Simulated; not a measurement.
# Taking charge from the 4p level of Se²⁺ in fractions

Aim: follow energy and eigenvalue as charge leaves the 4p level of Se²⁺ bit by bit, and test Janak's theorem, Slater's transition state and the straight-line condition.

Program: a radial shooting solver on a logarithmic mesh, Libxc functionals. Level of theory: Dirac Kohn-Sham, PBEsol, spin-unpolarised, spherical densities, point nucleus; open shells are shared between the two j in proportion to 2j + 1. These are calculated values, not measurements, unless marked.

## (1) The system

```
element       : selenium (Z = 34)
charge        : +2
electrons     : 32
configuration : [Ar] 3d10 4s2 4p2
```

The outer shells:

Se²⁺
```
[Ar] core
3d [↑↓][↑↓][↑↓][↑↓][↑↓]
4s [↑↓]
4p [↑ ][↑ ][  ]
```

## (2) Start: [Ar] 3d10 4s2 4p2

The run's settings:

```text
Z 34
configuration [Ar] 3d10 4s2 4p2
relativity Dirac
functional pbe_sol,pbe_sol
spin unpolarised
j_filling average
nucleus point
c 137.035999084
```

## (3) 0.25 electron removed from 4p

Changes since step 2:

```diff
@@ -1,3 +1,3 @@
 Z 34
-configuration [Ar] 3d10 4s2 4p2
+configuration [Ar] 3d10 4s2 4p1.75
 relativity Dirac
```

## (4) 0.5 electron removed from 4p

Changes since step 3:

```diff
@@ -1,3 +1,3 @@
 Z 34
-configuration [Ar] 3d10 4s2 4p1.75
+configuration [Ar] 3d10 4s2 4p1.5
 relativity Dirac
```

## (5) 0.75 electron removed from 4p

Changes since step 4:

```diff
@@ -1,3 +1,3 @@
 Z 34
-configuration [Ar] 3d10 4s2 4p1.5
+configuration [Ar] 3d10 4s2 4p1.25
 relativity Dirac
```

## (6) 1 electron removed from 4p

Changes since step 5:

```diff
@@ -1,3 +1,3 @@
 Z 34
-configuration [Ar] 3d10 4s2 4p1.25
+configuration [Ar] 3d10 4s2 4p1
 relativity Dirac
```

Before running it: what results should come out? Wanted: for each run, removed; E − E(0); eigenvalue; E minus straight line.

The runs gave:

```
removed (e)  E − E(0) (eV)  eigenvalue (eV)  E minus straight line (eV)
          0          0.000          -25.493                       0.000
       0.25          6.705          -28.158                      -1.022
        0.5         14.083          -30.876                      -1.371
       0.75         22.147          -33.642                      -1.034
          1         30.908          -36.453                       0.000
```

Removing the whole electron costs 30.908 eV, against 25.493 eV from minus the starting eigenvalue. Slater's transition state, half an electron removed, gives 30.876 eV. The trapezoid integral of minus the eigenvalue gives 30.912 eV over the range, against 30.908 eV from the energies (Janak's theorem). The eigenvalue moves by 11.0 eV per electron. E bends below the straight line by 1.37 eV at 0.5 electron removed: the delocalisation error of the functional. NIST lists 31.70 eV (measured) for the ionisation energy of Se²⁺.

**Sources of the measured values.**

NIST reports: ionisation energy of Se²⁺ 31.697 ± 0.019 eV.

Cost: 5 timed runs behind this needed 0.1 s of wall time each, on one thread (processor not recorded).
